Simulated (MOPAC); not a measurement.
# How the settings of MOPAC move a run on BP

Simulated with MOPAC 23.2.5. This is a test of settings. The cell began as a database structure and was relaxed with r2SCAN in plane waves (unnamed code). All runs are without spin polarisation.

The symmetry is P6_3mc (No. 186, hexagonal); a = 3.191 Å, c = 5.295 Å in the conventional setting, 11.67 Å³ an atom. B is surrounded by 4 P at 1.96–1.98 Å; P is surrounded by 4 B at 1.96–1.98 Å.

The base run uses PM7 on a cluster of 72 atoms.

```
PM7 1SCF GRADIENTS AUX(PRECISION=6) THREADS=1
crystal as a cluster of 3x3x2 conventional cells

B 1.595408 1 0.921109 1 2.649961 1
B -0.000000 1 1.842219 1 0.002278 1
P 1.595408 1 0.921109 1 4.631167 1
P -0.000000 1 1.842219 1 1.983484 1
B 1.595408 1 0.921109 1 7.945327 1
B -0.000000 1 1.842219 1 5.297644 1
P 1.595408 1 0.921109 1 9.926533 1
P -0.000000 1 1.842219 1 7.278850 1
B -0.000000 1 3.684437 1 2.649961 1
B -1.595408 1 4.605547 1 0.002278 1
P -0.000000 1 3.684437 1 4.631167 1
P -1.595408 1 4.605547 1 1.983484 1
B -0.000000 1 3.684437 1 7.945327 1
B -1.595408 1 4.605547 1 5.297644 1
P -0.000000 1 3.684437 1 9.926533 1
P -1.595408 1 4.605547 1 7.278850 1
B -1.595408 1 6.447765 1 2.649961 1
B -3.190816 1 7.368875 1 0.002278 1
P -1.595408 1 6.447765 1 4.631167 1
P -3.190816 1 7.368875 1 1.983484 1
B -1.595408 1 6.447765 1 7.945327 1
B -3.190816 1 7.368875 1 5.297644 1
P -1.595408 1 6.447765 1 9.926533 1
[... 35 lines left out ...]
P 6.381633 1 3.684437 1 4.631167 1
P 4.786224 1 4.605547 1 1.983484 1
B 6.381633 1 3.684437 1 7.945327 1
B 4.786224 1 4.605547 1 5.297644 1
P 6.381633 1 3.684437 1 9.926533 1
P 4.786224 1 4.605547 1 7.278850 1
B 4.786224 1 6.447765 1 2.649961 1
B 3.190816 1 7.368875 1 0.002278 1
P 4.786224 1 6.447765 1 4.631167 1
P 3.190816 1 7.368875 1 1.983484 1
B 4.786224 1 6.447765 1 7.945327 1
B 3.190816 1 7.368875 1 5.297644 1
P 4.786224 1 6.447765 1 9.926533 1
P 3.190816 1 7.368875 1 7.278850 1
Tv 9.572449 1 0.000000 1 0.000000 1
Tv -4.786224 1 8.289984 1 0.000000 1
Tv 0.000000 1 0.000000 1 10.590731 1
```

Command: `mopac run.mop`. It took 11 s on 1 thread of Arm Neoverse V1 (shared host), peak memory 0.061 GiB.

It converged with a gap of 5.67 eV. MOPAC's gap is a Hartree-Fock orbital gap, usually far wider than a measured one, and its energy is the heat of formation.

Each further run moved one setting: method (Hamiltonian); CUTOFP (reach of the lattice sums in Å); CHARGE (charge of the cell); cluster (size of the cluster in conventional cells). Changes are from the base run, which isn't itself converged in every setting; energies of another Hamiltonian, functional, basis or charge aren't compared.

```json
{"setting": "method = PM3", "how it ended": "converged", "gap change (eV)": "3.30", "energy change (meV/atom)": "–", "time (s)": "8.5"}
{"setting": "CUTOFP = 40", "how it ended": "refused", "gap change (eV)": "–", "energy change (meV/atom)": "–", "time (s)": "0.05"}
{"setting": "method = RM1", "how it ended": "refused", "gap change (eV)": "–", "energy change (meV/atom)": "–", "time (s)": "0.05"}
{"setting": "method = PM6-ORG", "how it ended": "refused", "gap change (eV)": "–", "energy change (meV/atom)": "–", "time (s)": "0.05"}
{"setting": "CHARGE = 2 (poor on purpose)", "how it ended": "refused", "gap change (eV)": "–", "energy change (meV/atom)": "–", "time (s)": "0.05"}
{"setting": "cluster = 1x1x1 (poor on purpose)", "how it ended": "refused", "gap change (eV)": "–", "energy change (meV/atom)": "–", "time (s)": "0.05"}
```

With method = RM1 nothing was computed: the Hamiltonian has no parameters for an element here. With method = PM6-ORG nothing was computed: the Hamiltonian has no parameters for an element here. With CHARGE = 2 nothing was computed: the program refuses a charged unit cell. With cluster = 1x1x1 nothing was computed: the program stopped at its input check.

The end of the log, shortened, for CUTOFP = 40:

```
    NO.       ATOM           X           Y           Z
 General Reference for PM7:
 "Optimization of Parameters for Semiempirical Methods VI: More Modifications to the
           Empirical Formula: B36 P36  =    72 atoms
          Excessive size of lattice vector summation
          To avoid this problem, pack atoms more tightly in the central unit cell (try MAKPOL)
          To over-ride this safety check, add keyword 'GEO-OK'
 *     Error and normal termination messages reported in this calculation     *
 * Excessive size of lattice vector summation                                 *
 * JOB ENDED NORMALLY                                                         *
 TOTAL JOB TIME:             0.01 SECONDS
 == MOPAC DONE ==
```
